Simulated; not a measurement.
# F2H5NSi2: reading failed and doubtful runs

Aim: try 3 inputs for F2H5NSi2 as typed, read how each ends, and find what has to change.

Computed with an electronic-structure code, Gaussian basis. Level: the settings change from run to run.

### 1 The relaxed structure

The geometry comes from an earlier relaxation with PBE0-D4 in a triple-zeta def2 set; it is a stationary point, not always the lowest conformer.

SMILES `N[Si](F)(F)[SiH3]`, 10 atoms, charge 0, spin multiplicity 1.

Atoms are counted from 1 here; the program's logs count them from 0.

Bond lengths: N1–Si2 1.690 Å, N1–H6 1.006 Å, N1–H7 1.008 Å, Si2–F3 1.593 Å, Si2–F4 1.598 Å, Si2–Si5 2.334 Å, Si5–H8 1.489 Å, Si5–H9 1.485 Å, Si5–H10 1.486 Å. Angles: Si2–N1–H6 122.0°, Si2–N1–H7 121.7°, H6–N1–H7 112.3°, N1–Si2–F3 106.0°, N1–Si2–F4 113.8°, N1–Si2–Si5 112.2°, F3–Si2–F4 104.5°, F3–Si2–Si5 112.3°, F4–Si2–Si5 107.9°, Si2–Si5–H8 108.6°, Si2–Si5–H9 110.9°, Si2–Si5–H10 109.9°, H8–Si5–H9 109.0°, H8–Si5–H10 108.8°, H9–Si5–H10 109.6°.

### 2 Input 1

in.yaml reads:

```yaml
crystal:
  periodic: [false, false, false]
  atoms:
    - {symbol: N, position_ang: [-2.043250, 1.856806, -2.787028]}
    - {symbol: Si, position_ang: [-0.401933, -1.155738, -1.352756]}
    - {symbol: F, position_ang: [1.835001, -2.294224, -3.798668]}
    - {symbol: F, position_ang: [-2.591582, -3.855993, -0.835668]}
    - {symbol: Si, position_ang: [1.935938, -0.149098, 3.106130]}
    - {symbol: H, position_ang: [-3.382461, 3.145710, -1.585663]}
    - {symbol: H, position_ang: [-2.415240, 2.055973, -4.963023]}
    - {symbol: H, position_ang: [-0.178124, 1.403549, 5.067094]}
    - {symbol: H, position_ang: [2.907524, -2.909601, 4.559825]}
    - {symbol: H, position_ang: [4.517167, 1.789977, 2.596576]}
basis:
  gaussian: {orbitals: aug-cc-pVDZ}
hamiltonian: {xc: {name: B3LYP}, dispersion: d3bj}
output: {forces: true}
```

Command:

```sh
> dft run in.yaml --threads 4 --pin off --events-out ev --progress --plain --max-ram 10444MiB
```

What it wrote (excerpt; [...] marks lines left out):

```text
Functional definition: B3LYP
  name "B3LYP"
  cite "Stephens, Devlin, Chabalowski & Frisch, J. Phys. Chem. 98, 11623 (1994) doi:10.1021/j100096a001"
  cite "Becke, Phys. Rev. A 38, 3098 (1988) doi:10.1103/PhysRevA.38.3098"
  cite "Lee, Yang & Parr, Phys. Rev. B 37, 785 (1988) doi:10.1103/PhysRevB.37.785"
  cite "Vosko, Wilk & Nusair, Can. J. Phys. 58, 1200 (1980) doi:10.1139/p80-159"
[...]
1623 factors; integrals over basis functions are off by at most 8.3e-4 eV
[...]
mean field -22728.52602803 eV, -835.2579255818 hartree, gradient 2.5e-5 eV, S^2 0.000000; 10 other end points of the search recorded, 0 dependent functions left out
[...]
reference -22728.52668965 eV, -835.2579498960 hartree; 29, 29 occupied and 139, 139 virtual orbitals, 1623 factors
Total energy: -22728.71485468 eV, -835.2648648333 hartree
Atom 0 at    -2.043250     1.856806    -2.787028 Å, force    -1.459256     1.418288    -0.861084 eV/Å
Atom 1 at    -0.401933    -1.155738    -1.352756 Å, force    -0.312308    -1.228352    -1.074303 eV/Å
Atom 2 at     1.835001    -2.294224    -3.798668 Å, force    -0.866613     0.524726     1.016113 eV/Å
Atom 3 at    -2.591582    -3.855993    -0.835668 Å, force     0.877004     1.133983    -0.136159 eV/Å
Atom 4 at     1.935938    -0.149098     3.106130 Å, force     0.544054     0.223949     1.055843 eV/Å
Atom 5 at    -3.382461     3.145710    -1.585663 Å, force     1.513887    -1.622527    -1.662927 eV/Å
Atom 6 at    -2.415240     2.055973    -4.963023 Å, force     0.261188    -0.199496     2.758266 eV/Å
Atom 7 at    -0.178124     1.403549     5.067094 Å, force     0.701791    -0.534066    -0.705473 eV/Å
Atom 8 at     2.907524    -2.909601     4.559825 Å, force    -0.351123     0.958532    -0.533666 eV/Å
Atom 9 at     4.517167     1.789977     2.596576 Å, force    -0.908623    -0.675036     0.143390 eV/Å
Dipole moment:     0.346207     2.188866     1.699322 e Å
```

Wall time 19 s (4 threads of Arm Neoverse V1, shared host); peak memory 0.46 GiB.

**Diagnosis.** It ended without an error, which proves nothing about the input. The geometry is stretched to more than twice its size. The shortest distance is 2.21 Å (N1–H6), against 1.01 Å in the relaxed molecule. Its energy is no property of the relaxed molecule. To mend it, use the relaxed coordinates.

### 3 Input 2

in.yaml reads:

```yaml
crystal:
  periodic: [false, false, false]
  atoms:
    - {symbol: N, position_ang: [-0.928750, 0.844003, -1.266831]}
    - {symbol: Si, position_ang: [-0.182697, -0.525336, -0.614889]}
    - {symbol: F, position_ang: [0.834091, -1.042829, -1.726667]}
    - {symbol: F, position_ang: [-1.177992, -1.752724, -0.379849]}
    - {symbol: Si, position_ang: [0.879972, -0.067772, 1.411877]}
    - {symbol: H, position_ang: [-1.537482, 1.429868, -0.720756]}
    - {symbol: H, position_ang: [-1.097836, 0.934533, -2.255919]}
    - {symbol: H, position_ang: [-0.080965, 0.637977, 2.303225]}
    - {symbol: H, position_ang: [1.321602, -1.322546, 2.072648]}
    - {symbol: H, position_ang: [2.053258, 0.813626, 1.180262]}
basis:
  gaussian: {orbitals: def2-TZVPD}
magnetization: {spin_polarized: true, initial_magnetization: 0}
hamiltonian: {xc: {name: wB97X-D}}
output: {forces: true}
```

The command is unchanged.

What it wrote:

```text
Error: YAML parse error: error: line 17 column 19: hamiltonian.xc: no functional is named "wB97X-D"; the names, which are not case-sensitive, are SVWN5, SPW92, PBE, PBE0, PBEsol, revPBE, revPBE0, RPBE, rPW86-PBE, HSE06, wPBEh, LC-wPBE, HISS, HF, BLYP, B3LYP, B3LYP5, BHLYP, CAM-B3LYP, r2SCAN, r2SCANh, r2SCAN0, r2SCAN50, B97, wB97, wB97X, wB97X-V, B97M-V, wB97M-V, B2PLYP, B2GP-PLYP, PBE0-DH, PBE-QIDH
  --> <input>:17:19
   |
15 |   gaussian: {orbitals: def2-TZVPD}
16 | magnetization: {spin_polarized: true, initial_magnetization: 0}
17 | hamiltonian: {xc: {name: wB97X-D}}
   |                   ^ hamiltonian.xc: no functional is named "wB97X-D"; the names, which are not case-sensitive, are SVWN5, SPW92, PBE, PBE0, PBEsol, revPBE, revPBE0, RPBE, rPW86-PBE, HSE06, wPBEh, LC-wPBE, HISS, HF, BLYP, B3LYP, B3LYP5, BHLYP, CAM-B3LYP, r2SCAN, r2SCANh, r2SCAN0, r2SCAN50, B97, wB97, wB97X, wB97X-V, B97M-V, wB97M-V, B2PLYP, B2GP-PLYP, PBE0-DH, PBE-QIDH
18 | output: {forces: true}
   |
```

It took 0.05 s on 4 threads of Arm Neoverse V1, shared host.

Diagnosis: The program refused the input. The method's name isn't one that the program takes here. Cure: name a functional that the program knows.

### 4 Input 3

in.yaml reads:

```yaml
crystal:
  periodic: [false, false, false]
  atoms:
    - {symbol: N, position_ang: [-0.928750, 0.844003, -1.266831]}
    - {symbol: Si, position_ang: [-0.182697, -0.525336, -0.614889]}
    - {symbol: F, position_ang: [0.834091, -1.042829, -1.726667]}
    - {symbol: F, position_ang: [-1.177992, -1.752724, -0.379849]}
    - {symbol: Si, position_ang: [0.879972, -0.067772, 1.411877]}
    - {symbol: H, position_ang: [-1.537482, 1.429868, -0.720756]}
    - {symbol: H, position_ang: [-1.097836, 0.934533, -2.255919]}
    - {symbol: H, position_ang: [-0.080965, 0.637977, 2.303225]}
    - {symbol: H, position_ang: [1.321602, -1.322546, 2.072648]}
    - {symbol: H, position_ang: [2.053258, 0.813626, 1.180262]}
basis:
  gaussian: {orbitals: def2-SVP}
hamiltonian: {xc: {name: HF}}
correlation: {method: mp2, frozen_orbitals: {N: 9}}
output: {forces: true}
```

Launched as before.

What it wrote:

```text
Functional definition: HF
  name "HF"
  cite "Fock, Z. Phys. 61, 126 (1930) doi:10.1007/BF01340294"
  parent pbe
  exchange = exact_x
  correlation = 0
Error: "frozen_orbitals" has no count for Si
```

Run time: 0.05 s. Hardware: 4 threads of Arm Neoverse V1, shared host.

**Diagnosis.** The program refused the input. Frozen orbitals are typed for one element alone, and the program wants a count for each. Cure: leave frozen_orbitals out, or give every element a count that its core really has.

### 5 Summary

```
input               level      ended                                                                                    cause    time
    1   B3LYP/aug-cc-pVDZ  converged                                    the geometry is stretched to more than twice its size    19 s
    2  wB97X-D/def2-TZVPD    refused                                  the method's name isn't one that the program takes here  0.05 s
    3        MP2/def2-SVP    refused  frozen orbitals are typed for one element alone, and the program wants a count for each  0.05 s
```

**Reading.** 1 converged, 2 refused. A refusal costs next to no computing time. The dangerous case is the input that converges on a wrong geometry, charge, spin, basis or grid: often only a look at the input shows it.
